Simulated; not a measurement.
**SiGeO (singlet): one geometry, many settings**

Aim: run SiGeO (singlet) at one geometry under a spread of methods and options, and see what each costs and gives.

Method: the settings change from run to run; program: unnamed code, Gaussian basis.

26 further runs of the same task are left out: 4 for a known fault of the program, 11 that didn't finish, 11 set aside as unsound or not needed.

## (1) The system

The geometry is a PBE0/def2-TZVP stationary point (not a proven minimum) of the parent state, kept for this charge and spin. No spin-orbit coupling is included. The filled d shell of Ge may be among the frozen orbitals whatever the setting's name suggests; the logs give the count.

3 atoms, charge 0, spin multiplicity 1.

Atoms are counted from 1 here; the program's logs count them from 0.

Bond lengths: Ge1–Si2 2.335 Å, Si2–O3 1.514 Å. Angles: Ge1–Si2–O3 180.0°.

## (2) CISD/cc-pVDZ

in.yaml reads:

```yaml
crystal:
  periodic: [false, false, false]
  atoms:
    - {symbol: Ge, position_ang: [0.000000, 0.000000, 2.061200]}
    - {symbol: Si, position_ang: [0.000000, 0.000000, -0.273700]}
    - {symbol: O, position_ang: [0.000000, 0.000000, -1.787500]}
basis:
  gaussian: {orbitals: cc-pVDZ}
correlation: {active_space: {ras: {orbitals: [7, 0, 32], electrons: 14, max_holes: 2, max_particles: 2}, fixed_orbitals: true}}
accuracy: high
output: {forces: true}
```

Run with:

```console
$ dft run in.yaml --threads 1 --pin off --events-out ev --progress --plain --max-ram 2393MiB
```

What it wrote:

```text
Functional definition: HF
  name "HF"
  cite "Fock, Z. Phys. 61, 126 (1930) doi:10.1007/BF01340294"
  parent pbe
  exchange = exact_x
  correlation = 0
1115 factors; integrals over basis functions are off by at most 4.4e-9 eV
mean field evaluation 1: about -66364.3070 eV, gradient 4.6e1 eV
mean field evaluation 2: about -66364.4750 eV, gradient 4.7e1 eV
mean field evaluation 4: about -66369.6928 eV, gradient 3.5e0 eV
mean field evaluation 8: about -66369.7996 eV, gradient 3.1e-1 eV
mean field evaluation 16: about -66369.8002 eV, gradient 5.7e-7 eV
mean field evaluation 32: about -66369.7903 eV, gradient 2.5e-1 eV
mean field -66369.80023553 eV, -2439.0451715894 hartree, gradient 3.1e-8 eV, S^2 0.000000; 2 other end points of the search recorded, 0 dependent functions left out
reference -66369.80023553 eV, -2439.0451715894 hartree; 27, 27 occupied and 32, 32 virtual orbitals, 1115 factors
state -66378.46223894 eV, -2439.3634943434 hartree
the calculation of the forces begins
Total energy: -66378.46223894 eV, -2439.3634943434 hartree
Atom 0 at     0.000000     0.000000     2.061200 Å, force    -0.000000     0.000000     0.348760 eV/Å
Atom 1 at     0.000000     0.000000    -0.273700 Å, force     0.000000    -0.000000     0.992058 eV/Å
Atom 2 at     0.000000     0.000000    -1.787500 Å, force     0.000000     0.000000    -1.340818 eV/Å
Dipole moment:     0.000000    -0.000000     0.611436 e Å
```

Wall time 7 s (1 thread of Arm Neoverse V1, shared host).

From the report: 19,061 determinants.

## (3) CASSCF(4,5)/cc-pVDZ

Changes to in.yaml since step 2:

```diff
@@ -8,4 +8,3 @@
   gaussian: {orbitals: cc-pVDZ}
-correlation: {active_space: {ras: {orbitals: [7, 0, 32], electrons: 14, max_holes: 2, max_particles: 2}, fixed_orbitals: true}}
-accuracy: high
+correlation: {active_space: {window: {electrons: 4, orbitals: 5}}}
 output: {forces: true}
```

The command is unchanged.

What it wrote:

```text
Functional definition: HF
  name "HF"
  cite "Fock, Z. Phys. 61, 126 (1930) doi:10.1007/BF01340294"
  parent pbe
  exchange = exact_x
  correlation = 0
643 factors; integrals over basis functions are off by at most 6.4e-4 eV
mean field evaluation 1: about -66364.3696 eV, gradient 4.6e1 eV
mean field evaluation 2: about -66364.4970 eV, gradient 4.7e1 eV
mean field evaluation 4: about -66369.6976 eV, gradient 3.5e0 eV
mean field evaluation 8: about -66369.7994 eV, gradient 3.2e-1 eV
mean field evaluation 16: about -66369.8001 eV, gradient 1.5e-6 eV
mean field evaluation 32: about -66369.7822 eV, gradient 1.4e0 eV
mean field -66369.80011440 eV, -2439.0451671380 hartree, gradient 1.5e-6 eV, S^2 0.000000; 2 other end points of the search recorded, 0 dependent functions left out
reference -66369.80011440 eV, -2439.0451671380 hartree; 27, 27 occupied and 32, 32 virtual orbitals, 643 factors
state -66371.69304449 eV, -2439.1147310357 hartree
the calculation of the forces begins
WARN: the results are in doubt because the forces break the atoms' symmetry
Total energy: -66371.69304449 eV, -2439.1147310357 hartree
Atom 0 at     0.000000     0.000000     2.061200 Å, force     0.032115     0.000026     0.379931 eV/Å
Atom 1 at     0.000000     0.000000    -0.273700 Å, force    -0.081650    -0.000067     0.491297 eV/Å
Atom 2 at     0.000000     0.000000    -1.787500 Å, force     0.049535     0.000041    -0.871227 eV/Å
Dipole moment:     0.004523     0.000004     0.507261 e Å
In doubt: the forces break the atoms' symmetry
```

Run time: 12 s. Hardware: 1 thread of Arm Neoverse V1, shared host.

From the report: 100 determinants; active occupations 1.96, 1.95, 0.05, 0.04, 0.00. The program marks this result as in doubt; its last lines say why.

## (4) BCCD on UHF/6-31G*

Changes to in.yaml since step 3:

```diff
@@ -7,4 +7,4 @@
 basis:
-  gaussian: {orbitals: cc-pVDZ}
-correlation: {active_space: {window: {electrons: 4, orbitals: 5}}}
-output: {forces: true}
+  gaussian: {orbitals: "6-31G*", point_charges: [{charge: -1.00, position_ang: [2.768, -0.239, -0.144]}]}
+magnetization: {spin_polarized: true, initial_magnetization: 0}
+correlation: {method: bccd, electrons: outside_noble_gas, diis_vectors: 12}
```

Same command.

What it wrote:

```text
Functional definition: HF
  name "HF"
  cite "Fock, Z. Phys. 61, 126 (1930) doi:10.1007/BF01340294"
  parent pbe
  exchange = exact_x
  correlation = 0
602 factors; integrals over basis functions are off by at most 8.3e-4 eV
mean field evaluation 1: about -66358.9217 eV, gradient 3.3e1 eV
mean field evaluation 2: about -66358.9417 eV, gradient 3.3e1 eV
mean field evaluation 4: about -66363.8264 eV, gradient 2.4e0 eV
mean field evaluation 8: about -66363.8886 eV, gradient 1.6e-1 eV
mean field evaluation 16: about -66364.4748 eV, gradient 9.3e-1 eV
mean field evaluation 32: about -66363.8889 eV, gradient 1.0e-2 eV
mean field evaluation 64: about -66364.5230 eV, gradient 9.3e-2 eV
mean field evaluation 96: about -66364.5359 eV, gradient 6.4e-2 eV
mean field evaluation 128: about -66361.1343 eV, gradient 6.0e0 eV
mean field evaluation 160: about -66364.5447 eV, gradient 3.5e-2 eV
mean field evaluation 192: about -66364.5448 eV, gradient 1.7e-3 eV
mean field evaluation 224: about -66361.8500 eV, gradient 1.3e0 eV
mean field evaluation 256: about -66361.9279 eV, gradient 2.1e0 eV
mean field evaluation 288: about -66361.9003 eV, gradient 1.4e0 eV
mean field evaluation 320: about -66361.9824 eV, gradient 1.3e0 eV
mean field evaluation 352: about -66363.6579 eV, gradient 5.0e-1 eV
mean field evaluation 384: about -66363.8520 eV, gradient 2.8e-1 eV
mean field evaluation 416: about -66363.5667 eV, gradient 1.7e0 eV
mean field evaluation 448: about -66361.9735 eV, gradient 5.1e-1 eV
mean field evaluation 480: about -66361.9940 eV, gradient 5.1e-1 eV
mean field evaluation 512: about -66363.8545 eV, gradient 1.6e-1 eV
mean field -66364.54481494 eV, -2438.8520384451 hartree, gradient 7.2e-6 eV, S^2 0.983944; 9 other end points of the search recorded, 0 dependent functions left out
determinant -66364.54481494 eV, -2438.8520384451 hartree, with singles and doubles -66373.65148424 eV, -2439.1867023690 hartree
determinant -66362.10028856 eV, -2438.7622037574 hartree, with singles and doubles -66371.12937347 eV, -2439.0940165077 hartree
20 core orbitals not correlated: weight in the atoms' cores, before any rotation towards them, 1.000 or more for the frozen orbitals, at most 0.000 for the correlated occupied ones
reference -66364.54481494 eV, -2438.8520384451 hartree; 7, 7 occupied and 42, 42 virtual orbitals, 602 factors
second order -8.64455486 eV of doubles, -0.00000000 eV of singles
cycle   1  -9.03053068 eV  change    7.6e-2 eV  update   3.2e-2
cycle   2  -9.04464335 eV  change   -1.4e-2 eV  update   1.4e-2
cycle   3  -9.05542823 eV  change   -1.1e-2 eV  update   6.8e-3
cycle   4  -9.05151810 eV  change    3.9e-3 eV  update   4.8e-3
cycle   5  -9.05893980 eV  change   -7.4e-3 eV  update   3.7e-3
cycle   6  -9.06224436 eV  change   -3.3e-3 eV  update   2.2e-3
cycle   7  -9.06248495 eV  change   -2.4e-4 eV  update   1.3e-3
cycle   8  -9.06269583 eV  change   -2.1e-4 eV  update   9.3e-4
cycle   9  -9.06311026 eV  change   -4.1e-4 eV  update   7.2e-4
cycle  10  -9.06343314 eV  change   -3.2e-4 eV  update   4.4e-4
cycle  11  -9.06345715 eV  change   -2.4e-5 eV  update   1.8e-4
cycle  12  -9.06343858 eV  change    1.9e-5 eV  update   9.2e-5
cycle  13  -9.06345508 eV  change   -1.7e-5 eV  update   5.3e-5
cycle  14  -9.06345072 eV  change    4.4e-6 eV  update   2.1e-5
cycle  15  -9.06344572 eV  change    5.0e-6 eV  update   9.2e-6
WARN: the results are in doubt because among natural orbitals full CI differs from the method by +0.436 eV
Total energy: -66373.60826066 eV, -2439.1851139318 hartree
In doubt: among natural orbitals full CI differs from the method by +0.436 eV
```

Run time: 37 s. Hardware: 1 thread of Arm Neoverse V1, shared host.

From the report: ⟨S²⟩ of the determinant 0.984 (pure singlet: 0.00); correlation -9.0634 eV; largest double amplitude 0.15. The determinant is far from a pure spin state, so its energy mixes those of several spin states (harmless only where they are near-degenerate, as at dissociation). Mind the lines of doubt at the end of the log.

## (5) CCSD(T) on UHF/cc-pVDZ

in.yaml reads:

```yaml
crystal:
  periodic: [false, false, false]
  atoms:
    - {symbol: Ge, position_ang: [0.000000, 0.000000, 2.061200]}
    - {symbol: Si, position_ang: [0.000000, 0.000000, -0.273700]}
    - {symbol: O, position_ang: [0.000000, 0.000000, -1.787500]}
basis:
  gaussian: {orbitals: cc-pVDZ, fitting: {mean_field: def2-universal-jkfit}}
magnetization: {spin_polarized: true, initial_magnetization: 0}
correlation: {method: ccsd_t, electrons: valence, diis_vectors: 4}
scf: {lower_state_search: full}
```

Same command.

What it wrote:

```text
Functional definition: HF
  name "HF"
  cite "Fock, Z. Phys. 61, 126 (1930) doi:10.1007/BF01340294"
  parent pbe
  exchange = exact_x
  correlation = 0
471 factors; integrals over basis functions are off by at most 9.0e-2 eV
mean field evaluation 1: about -66364.5329 eV, gradient 3.3e1 eV
mean field evaluation 2: about -66361.5525 eV, gradient 4.4e1 eV
mean field evaluation 4: about -66369.7912 eV, gradient 6.2e-1 eV
mean field evaluation 8: about -66369.9543 eV, gradient 9.9e-1 eV
mean field evaluation 16: about -66359.4220 eV, gradient 4.8e1 eV
mean field evaluation 32: about -66369.7979 eV, gradient 3.4e-3 eV
mean field evaluation 64: about -66369.7979 eV, gradient 5.0e-6 eV
mean field evaluation 96: about -66362.9122 eV, gradient 2.4e1 eV
mean field evaluation 128: about -66369.7979 eV, gradient 7.5e-3 eV
mean field evaluation 160: about -66365.9875 eV, gradient 6.0e0 eV
mean field evaluation 192: about -66366.3065 eV, gradient 1.0e-3 eV
mean field evaluation 224: about -66370.7377 eV, gradient 2.7e-6 eV
mean field evaluation 256: about -66368.2265 eV, gradient 1.1e0 eV
mean field evaluation 288: about -66368.2397 eV, gradient 9.9e-1 eV
mean field evaluation 320: about -66369.7283 eV, gradient 2.2e0 eV
mean field evaluation 352: about -66365.0990 eV, gradient 1.4e1 eV
mean field evaluation 384: about -66364.2411 eV, gradient 6.4e0 eV
mean field evaluation 416: about -66367.8371 eV, gradient 1.8e-1 eV
mean field evaluation 448: about -66368.2447 eV, gradient 2.8e0 eV
mean field evaluation 480: about -66366.3063 eV, gradient 6.3e-2 eV
mean field evaluation 512: about -66365.9785 eV, gradient 1.7e0 eV
mean field evaluation 544: about -66363.3889 eV, gradient 9.1e0 eV
mean field evaluation 576: about -66363.2849 eV, gradient 1.1e1 eV
mean field evaluation 608: about -66366.6545 eV, gradient 2.8e0 eV
mean field evaluation 640: about -66364.6835 eV, gradient 3.8e-3 eV
mean field evaluation 672: about -66368.4798 eV, gradient 2.9e0 eV
mean field evaluation 704: about -66370.7377 eV, gradient 1.9e-2 eV
mean field evaluation 736: about -66366.3053 eV, gradient 1.4e-1 eV
mean field evaluation 768: about -66367.8353 eV, gradient 3.2e-1 eV
mean field evaluation 800: about -66367.2285 eV, gradient 1.8e-1 eV
mean field -66370.73771615 eV, -2439.0796233669 hartree, gradient 2.7e-6 eV, S^2 1.018522; 12 other end points of the search recorded, 0 dependent functions left out
determinant -66370.73771615 eV, -2439.0796233669 hartree, with singles and doubles -66380.64011641 eV, -2439.4435298641 hartree
determinant -66369.79788325 eV, -2439.0450851446 hartree, with singles and doubles -66380.09379328 eV, -2439.4234528593 hartree
determinant -66367.85953526 eV, -2438.9738521698 hartree, with singles and doubles -66377.75249865 eV, -2439.3374118687 hartree
determinant -66370.73771615 eV, -2439.0796233669 hartree, with singles and doubles -66380.65452463 eV, -2439.4440593564 hartree
determinant -66369.79788325 eV, -2439.0450851446 hartree, with singles and doubles -66380.09905663 eV, -2439.4236462841 hartree
15 core orbitals not correlated: weight in the atoms' cores, before any rotation towards them, 1.000 or more for the frozen orbitals, at most 0.000 for the correlated occupied ones
reference -66370.73771615 eV, -2439.0796233669 hartree; 12, 12 occupied and 32, 32 virtual orbitals, 471 factors
second order -9.46054089 eV of doubles, -0.00000000 eV of singles
cycle   1  -9.91681599 eV  change   -7.5e-6 eV  update   3.6e-6
perturbative correction -0.50780420 eV, -0.0186614603 hartree
WARN: the results are in doubt because among natural orbitals full CI differs from the method by +0.695 eV
Total energy: -66381.16233635 eV, -2439.4627210930 hartree
In doubt: among natural orbitals full CI differs from the method by +0.695 eV
```

Wall time 43 s (1 thread of Arm Neoverse V1, shared host).

From the report: ⟨S²⟩ of the determinant 1.019 (pure singlet: 0.00); correlation -10.4246 eV; T1 0.023; largest double amplitude 0.14. The determinant is far from a pure spin state, so its energy mixes those of several spin states (harmless only where they are near-degenerate, as at dissociation). Mind the lines of doubt at the end of the log.

(Continued in part 2 of 2.)
